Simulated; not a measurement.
**Ni, Ni63 defect cell: relaxing cell and atoms, single point and relaxing the atoms**

Aim: for Ni, Ni63 defect cell, 4 runs in a chain (relaxing cell and atoms, single point and relaxing the atoms).

Program: an electronic-structure code. Level of theory: DFT PBE, scalar-relativistic, plane waves, PAW. These are calculated values, not measurements.

1 further run of the same task is left out (it didn't finish).

**Experimental background.**

“Multiple origins of extra electron diffractions in fcc metals”, 2023, arxiv:2311.10326 quotes, for a bulk crystal of Ni at 300 K: lattice constant a 3.524 Å.

The results are compared with them further down.

## (1) Starting point

The structure is cubic, space group Fm-3m (No. 225). Conventional cell: a = 3.520 Å, b = 3.520 Å, c = 3.520 Å, α = 90.00°, β = 90.00°, γ = 90.00°. Ni (site symmetry m-3m) is surrounded by 12 Ni at 2.49 Å.

As a file:

```xyz
1
Lattice="0.0000 1.7600 1.7600 1.7600 0.0000 1.7600 1.7600 1.7600 0.0000" Properties=species:S:1:pos:R:3 pbc="T T T"
Ni    0.0000    0.0000    0.0000
```

## (2) Relaxing cell and atoms: Ni, moments +

input.yaml

```yaml
crystal:
  lattice:
    - [0.0, 1.76, 1.76]
    - [1.76, 0.0, 1.76]
    - [1.76, 1.76, 0.0]
  atoms:
    - { symbol: Ni, position: [0.0, 0.0, 0.0], spin: 0.65 }
magnetization:
  spin_polarized: true
scf:
  occupations: { method: methfessel_paxton, width: 0.1 }
output:
  forces: true
  stress: true
  eigenvalues: true
  populations: true
hamiltonian:
  xc: pbe
kpoints:
  mp_grid: { grid: [24, 24, 24] }
relax:
  f_tol: 0.005
  adjacent_minimum: "off"
  cell: { stress_tol: 0.02 }
```

The run is started by

```bash
$ dft run input.yaml --threads 8 --pin off --max-ram 24576MiB --backend cpu --events-out ev --progress --plain --runs-dir out
```

Output, cut to the lines that bear on the results:

```text
Warning: RAYON_NUM_THREADS=8 ignored (pool sized by the plan → 8); use --threads N
[...]
Pseudopotentials: kind: paw
Pseudopotential: Ni, paw, valence charge 18, recommended cutoff 420 eV (normal), Ni.paw
Functional definition: PBE
[...]
Crystal: 1 atoms, lattice volume = 10.904 Å³
Basis set: ecut = 420 eV, 181 PW (Γ), exchange–correlation on 36×36×36 points (8 copies of the dense FFT grid, shifted against one another)
Bands: 14, of which v1, the nominal top of the filled ones, is band 9 counted from 1 (8 counted from 0)
Symmetry: 48 space group operations
Space group: Fm-3m (ITA 225), of the structure as read, at distance tolerance 2.2e-5 Å
Magnetic group: BNS 225.116 (UNI 1618), of the structure as read, at distance tolerance 2.2e-5 Å
k-points: 413 of 13824
[...]
Starting moments: Σ|m| = 0.65 μB on 1 of 1 site
[...]
SCF iter   1: F=—  HF=-5838.981649 eV  |F-HF|=—  |Δ(HF+E_count)|=         —  Δρ=7.96e-2 (↑2.15e-2 ↓7.96e-2)  dr2=6.61e-1  dr2_m=8.88e-2  M=0.715 μB ∫|m|=0.759 μB  β_m=0.30  ethr=3.10e-3  ⟨swp⟩=5.3  Hψ=61102  notcnv=0
[...]
iteration 11: the input's own smearing fills from here on; a Gaussian of 0.1 eV has filled iterations ahead of it
[...]
relax step   1: F+E_penalty+E_count = -5839.72084905 eV  Δ(F+E_penalty+E_count) = +0.000e0 eV  max|allowed force component| = 0.000e0 eV/Å  Δτ_max = 0.0000 Å  P = -0.162 GPa  Ω = 10.904 Å³  (15 SCF iters, dr2 threshold 1.00e-7 eV, accepted)
[...]
Magnetization: 0.6626 μB (9.3313 up, 8.6687 down)
Absolute magnetization: 0.7560 μB (∫|ρ↑−ρ↓|, with the PAW one-centre terms)
Spin contamination: 0.0077 ħ² per cell (⟨S²⟩ above its minimum at these occupations)
Per-site moments (μB) at R_I (Å): [(0.702177064394195, 1.0264427566158616)]
Free energy (F): -5839.720854 eV
[...]
E sigma→0 (E₀):  -5839.720987 eV
Entropy (-TS):   0.000533 eV (0.533 meV/atom)
Fermi energy:    18.168174 eV
[...]
--- Forces (eV/Å), atoms counted from 1 ---
  atom   1  Ni    -0.00000000     0.00000000     0.00000000
[...]
--- Stress (GPa, compression-positive) ---
       -0.001804      -0.000000      -0.000000
       -0.000000      -0.001804      -0.000000
       -0.000000      -0.000000      -0.001804
  P = ⅓ Tr σ = -0.0018 GPa (-0.018 kbar)
--- Band table (eV; the first three rows and the last of 826) ---
  k-point 0 ↑: bands = ["-85.5463", "-45.8033", "-45.8033", "-45.8033", "9.0355", "15.6681", "15.6681", "15.6681", "16.8665", "16.8665", "41.6322", "45.5904", "45.5904", "45.5904"]
[...]
--- Relaxed structure (3 steps of the walk, 3 accepted, 1 SCFs on fresh bases) ---
  F+E_penalty+E_count = -5839.72085376 eV   max|allowed force component| = 0.000e0 eV/Å   (the final SCF, on the basis selected at the relaxed cell)
  cell:  # Å, volume = 10.8948 Å³
    - [-5.612870754986548e-35, 1.7595263847342755, 1.7595263847342755]
    - [1.7595263847342755, -7.006136545231437e-35, 1.7595263847342755]
    - [1.7595263847342755, 1.7595263847342755, 1.393265790244888e-35]
  atoms:
    - { symbol: Ni, position: [0.0, 0.0, 0.0] }
--- Löwdin populations: 1 site ---
  site symbol       q [e]    m [muB]
     0     Ni     17.7785     0.6938
  spilling = 0.012305 (of n_electrons = 18.000000)
```

Run time: 5.6 s. Hardware: 8 threads of Intel Xeon Platinum 8488C (Sapphire Rapids), shared host; peak memory 0.49 GiB.

Relaxation path:

```csv
step,E - E(step 1) (eV/cell),largest force component (eV/Å),pressure (GPa),volume (Å³)
1,0.0000,0.0000,-0.16,10.90
2,0.0000,0.0000,-0.08,10.90
3,0.0000,0.0000,0.00,10.89
4,0.0000,0.0000,0.00,10.89
```

Step 1 is the start. Step 4 repeats the geometry before it on a plane-wave basis chosen anew for that cell, so its energy need not be comparable with the rows above.

Lengths and angles in the start's conventional setting:

|  | before | after | change |
| --- | --- | --- | --- |
| a (Å) | 3.520 | 3.519 | 0.0 % |
| b (Å) | 3.520 | 3.519 | 0.0 % |
| c (Å) | 3.520 | 3.519 | 0.0 % |
| volume (Å³/atom) | 10.90 | 10.89 | -0.1 % |
| shortest distance (Å) | 2.489 | 2.488 | 0.0 % |
| space group (0.01 Å) | Fm-3m | Fm-3m | same |

Forces and stress were held to the start's 48 operations: a distortion of lower symmetry was not tested.

By site:

| atom | moment in the atom's sphere (μB) | Löwdin electrons |
| --- | --- | --- |
| Ni1 | 0.70 | 17.78 |

The Löwdin counts miss 0.22 of the 18 electrons, which the atomic orbitals do not span, so they are no charges.

## (3) Single point

It takes the final geometry of step 2: a supercell is built.

input.yaml

```yaml
crystal:
  lattice:
    - [0.0, 7.0381055389, 7.0381055389]
    - [7.0381055389, 0.0, 7.0381055389]
    - [7.0381055389, 7.0381055389, 0.0]
  atoms:
    - { symbol: Ni, position: [0.0, 0.0, 0.0], spin: 0.65 }
    - { symbol: Ni, position: [0.0, 0.0, 0.25], spin: 0.65 }
    - { symbol: Ni, position: [0.0, 0.0, 0.5], spin: 0.65 }
    - { symbol: Ni, position: [0.0, 0.0, 0.75], spin: 0.65 }
    - { symbol: Ni, position: [0.0, 0.25, 0.0], spin: 0.65 }
    - { symbol: Ni, position: [0.0, 0.25, 0.25], spin: 0.65 }
    - { symbol: Ni, position: [0.0, 0.25, 0.5], spin: 0.65 }
    - { symbol: Ni, position: [0.0, 0.25, 0.75], spin: 0.65 }
    - { symbol: Ni, position: [0.0, 0.5, 0.0], spin: 0.65 }
    - { symbol: Ni, position: [0.0, 0.5, 0.25], spin: 0.65 }
    - { symbol: Ni, position: [0.0, 0.5, 0.5], spin: 0.65 }
    - { symbol: Ni, position: [0.0, 0.5, 0.75], spin: 0.65 }
    - { symbol: Ni, position: [0.0, 0.75, 0.0], spin: 0.65 }
    - { symbol: Ni, position: [0.0, 0.75, 0.25], spin: 0.65 }
    - { symbol: Ni, position: [0.0, 0.75, 0.5], spin: 0.65 }
    - { symbol: Ni, position: [0.0, 0.75, 0.75], spin: 0.65 }
    - { symbol: Ni, position: [0.25, 0.0, 0.0], spin: 0.65 }
    - { symbol: Ni, position: [0.25, 0.0, 0.25], spin: 0.65 }
    - { symbol: Ni, position: [0.25, 0.0, 0.5], spin: 0.65 }
    - { symbol: Ni, position: [0.25, 0.0, 0.75], spin: 0.65 }
    - { symbol: Ni, position: [0.25, 0.25, 0.0], spin: 0.65 }
    - { symbol: Ni, position: [0.25, 0.25, 0.25], spin: 0.65 }
    - { symbol: Ni, position: [0.25, 0.25, 0.5], spin: 0.65 }
    - { symbol: Ni, position: [0.25, 0.25, 0.75], spin: 0.65 }
    - { symbol: Ni, position: [0.25, 0.5, 0.0], spin: 0.65 }
    - { symbol: Ni, position: [0.25, 0.5, 0.25], spin: 0.65 }
    - { symbol: Ni, position: [0.25, 0.5, 0.5], spin: 0.65 }
    - { symbol: Ni, position: [0.25, 0.5, 0.75], spin: 0.65 }
    - { symbol: Ni, position: [0.25, 0.75, 0.0], spin: 0.65 }
    - { symbol: Ni, position: [0.25, 0.75, 0.25], spin: 0.65 }
    - { symbol: Ni, position: [0.25, 0.75, 0.5], spin: 0.65 }
    - { symbol: Ni, position: [0.25, 0.75, 0.75], spin: 0.65 }
    - { symbol: Ni, position: [0.5, 0.0, 0.0], spin: 0.65 }
    - { symbol: Ni, position: [0.5, 0.0, 0.25], spin: 0.65 }
    - { symbol: Ni, position: [0.5, 0.0, 0.5], spin: 0.65 }
    - { symbol: Ni, position: [0.5, 0.0, 0.75], spin: 0.65 }
    - { symbol: Ni, position: [0.5, 0.25, 0.0], spin: 0.65 }
    - { symbol: Ni, position: [0.5, 0.25, 0.25], spin: 0.65 }
    - { symbol: Ni, position: [0.5, 0.25, 0.5], spin: 0.65 }
    - { symbol: Ni, position: [0.5, 0.25, 0.75], spin: 0.65 }
    - { symbol: Ni, position: [0.5, 0.5, 0.0], spin: 0.65 }
    - { symbol: Ni, position: [0.5, 0.5, 0.25], spin: 0.65 }
    - { symbol: Ni, position: [0.5, 0.5, 0.5], spin: 0.65 }
    - { symbol: Ni, position: [0.5, 0.5, 0.75], spin: 0.65 }
    - { symbol: Ni, position: [0.5, 0.75, 0.0], spin: 0.65 }
    - { symbol: Ni, position: [0.5, 0.75, 0.25], spin: 0.65 }
    - { symbol: Ni, position: [0.5, 0.75, 0.5], spin: 0.65 }
    - { symbol: Ni, position: [0.5, 0.75, 0.75], spin: 0.65 }
    - { symbol: Ni, position: [0.75, 0.0, 0.0], spin: 0.65 }
    - { symbol: Ni, position: [0.75, 0.0, 0.25], spin: 0.65 }
    - { symbol: Ni, position: [0.75, 0.0, 0.5], spin: 0.65 }
    - { symbol: Ni, position: [0.75, 0.0, 0.75], spin: 0.65 }
    - { symbol: Ni, position: [0.75, 0.25, 0.0], spin: 0.65 }
    - { symbol: Ni, position: [0.75, 0.25, 0.25], spin: 0.65 }
    - { symbol: Ni, position: [0.75, 0.25, 0.5], spin: 0.65 }
    - { symbol: Ni, position: [0.75, 0.25, 0.75], spin: 0.65 }
    - { symbol: Ni, position: [0.75, 0.5, 0.0], spin: 0.65 }
    - { symbol: Ni, position: [0.75, 0.5, 0.25], spin: 0.65 }
    - { symbol: Ni, position: [0.75, 0.5, 0.5], spin: 0.65 }
    - { symbol: Ni, position: [0.75, 0.5, 0.75], spin: 0.65 }
    - { symbol: Ni, position: [0.75, 0.75, 0.0], spin: 0.65 }
    - { symbol: Ni, position: [0.75, 0.75, 0.25], spin: 0.65 }
    - { symbol: Ni, position: [0.75, 0.75, 0.5], spin: 0.65 }
    - { symbol: Ni, position: [0.75, 0.75, 0.75], spin: 0.65 }
magnetization:
  spin_polarized: true
scf:
  occupations: { method: methfessel_paxton, width: 0.1 }
output:
  forces: true
  stress: true
  eigenvalues: true
  populations: true
hamiltonian:
  xc: pbe
kpoints:
  mp_grid: { grid: [5, 5, 5] }
```

The run is started by

```bash
$ dft run input.yaml --threads 8 --pin off --max-ram 24576MiB --backend cpu --events-out ev --progress --plain --runs-dir out
```

Output, cut to the lines that bear on the results:

```text
Warning: RAYON_NUM_THREADS=8 ignored (pool sized by the plan → 8); use --threads N
[...]
[... 3 set-up lines as earlier in the session ...]
[...]
Crystal: 64 atoms, lattice volume = 697.264 Å³
Basis set: ecut = 420 eV, 13635 PW (Γ), exchange–correlation on 144×144×144 points (8 copies of the dense FFT grid, shifted against one another)
Bands: 717, of which v1, the nominal top of the filled ones, is band 576 counted from 1 (575 counted from 0)
Symmetry: 3072 space group operations
Space group: Fm-3m (ITA 225), of the structure as read, at distance tolerance 8.9e-5 Å
Magnetic group: BNS 225.116 (UNI 1618), of the structure as read, at distance tolerance 8.9e-5 Å
k-points: 10 of 125
[...]
Starting moments: Σ|m| = 41.6 μB on 64 of 64 sites
[...]
    35     Ni     17.7789     0.6719
    36     Ni     17.7789     0.6719
    37     Ni     17.7789     0.6719
    38     Ni     17.7789     0.6719
    39     Ni     17.7789     0.6719
    40     Ni     17.7789     0.6719
    41     Ni     17.7789     0.6719
    42     Ni     17.7789     0.6719
    43     Ni     17.7789     0.6719
    44     Ni     17.7789     0.6719
    45     Ni     17.7789     0.6719
    46     Ni     17.7789     0.6719
    47     Ni     17.7789     0.6719
    48     Ni     17.7789     0.6719
    49     Ni     17.7789     0.6719
    50     Ni     17.7789     0.6719
    51     Ni     17.7789     0.6719
    52     Ni     17.7789     0.6719
    53     Ni     17.7789     0.6719
    54     Ni     17.7789     0.6719
    55     Ni     17.7789     0.6719
    56     Ni     17.7789     0.6719
    57     Ni     17.7789     0.6719
    58     Ni     17.7789     0.6719
    59     Ni     17.7789     0.6719
    60     Ni     17.7789     0.6719
    61     Ni     17.7789     0.6719
    62     Ni     17.7789     0.6719
    63     Ni     17.7789     0.6719
  spilling = 0.012281 (of n_electrons = 1152.000000)
```

Wall time 4.3 min (8 threads of Intel Xeon Platinum 8488C (Sapphire Rapids), shared host); peak memory 17 GiB.

## (4) Relaxing the atoms: Ni63 defect cell

It takes the final geometry of step 3: 1 atom is removed.

Changes to input.yaml since step 3:

```diff
@@ -6,3 +6,2 @@
   atoms:
-    - { symbol: Ni, position: [0.0, 0.0, 0.0], spin: 0.65 }
     - { symbol: Ni, position: [0.0, 0.0, 0.25], spin: 0.65 }
@@ -76,3 +75,3 @@
   forces: true
-  stress: true
+  stress: false
   eigenvalues: true
@@ -83 +82,4 @@
   mp_grid: { grid: [5, 5, 5] }
+relax:
+  f_tol: 0.02
+  adjacent_minimum: "off"
```

The run is started by

```bash
$ dft run input.yaml --threads 8 --pin off --max-ram 24576MiB --backend cpu --events-out ev --progress --plain --runs-dir out
```

Output, cut to the lines that bear on the results:

```text
Warning: RAYON_NUM_THREADS=8 ignored (pool sized by the plan → 8); use --threads N
[...]
[... 3 set-up lines as earlier in the session ...]
[...]
Crystal: 63 atoms, lattice volume = 697.264 Å³
Basis set: ecut = 420 eV, 13635 PW (Γ), exchange–correlation on 144×144×144 points (8 copies of the dense FFT grid, shifted against one another)
Bands: 705, of which v1, the nominal top of the filled ones, is band 567 counted from 1 (566 counted from 0)
[... 2 set-up lines as earlier in the session ...]
Magnetic group: BNS 225.116 (UNI 1618), of the structure as read, at distance tolerance 8.9e-5 Å
k-points: 10 of 125
[...]
Starting moments: Σ|m| = 40.95 μB on 63 of 63 sites
[...]
    34     Ni     17.7824     0.6592
    35     Ni     17.7824     0.6592
    36     Ni     17.7824     0.6592
    37     Ni     17.7822     0.6706
    38     Ni     17.7822     0.6706
    39     Ni     17.7681     0.6864
    40     Ni     17.7822     0.6706
    41     Ni     17.7838     0.6592
    42     Ni     17.7822     0.6706
    43     Ni     17.7824     0.6592
    44     Ni     17.7822     0.6706
    45     Ni     17.7822     0.6706
    46     Ni     17.7824     0.6592
    47     Ni     17.7761     0.7119
    48     Ni     17.7761     0.7119
    49     Ni     17.7824     0.6592
    50     Ni     17.7824     0.6592
    51     Ni     17.7761     0.7119
    52     Ni     17.7868     0.6623
    53     Ni     17.7822     0.6706
    54     Ni     17.7868     0.6623
    55     Ni     17.7824     0.6592
    56     Ni     17.7822     0.6706
    57     Ni     17.7822     0.6706
    58     Ni     17.7824     0.6592
    59     Ni     17.7824     0.6592
    60     Ni     17.7868     0.6623
    61     Ni     17.7824     0.6592
    62     Ni     17.7771     0.6671
  spilling = 0.012219 (of n_electrons = 1134.000000)
```

Run time: 14 min. Hardware: 8 threads of Intel Xeon Platinum 8488C (Sapphire Rapids), shared host; peak memory 17 GiB.

The steps of the relaxation:

```csv
step,energy from step 1 (eV/cell),largest force component (eV/Å)
1,0.0000,0.1599
2,-0.0269,0.1112
3,-0.0491,0.0066
4,-0.0491,0.0066
```

Step 1 is the start.

## (5) Summary of results

```
step            system    k mesh  energy (eV)  gap on the mesh (eV)  moment (μB/cell)  largest site moment (μB)     time
   2                Ni  24×24×24    -5839.721                  0.00              0.66                      0.70    5.6 s
   3                Ni     5×5×5  -373742.164                  0.00             41.02                      0.68  4.3 min
   4  Ni63 defect cell     5×5×5  -367900.958                  0.00             40.52                      0.72   14 min
```

Totals of different systems or levels have different zeros; only balanced differences at one level mean anything.

```
                           quantity                                                                      value
relaxed cell, step 2 (conventional)  a = 3.519 Å, b = 3.519 Å, c = 3.519 Å, α = 90.00°, β = 90.00°, γ = 90.00°
```

What this shows: Against the measured lattice constant a of Ni, 3.524 Å (300 K; quoted in “Multiple origins of extra electron diffractions in fcc metals”, 2023, arxiv:2311.10326), the calculated 3.519 Å is off by -0.1 %. That is the cell relaxed with PBE, without thermal expansion or zero-point motion. The magnetic state reached may not be the lowest one.
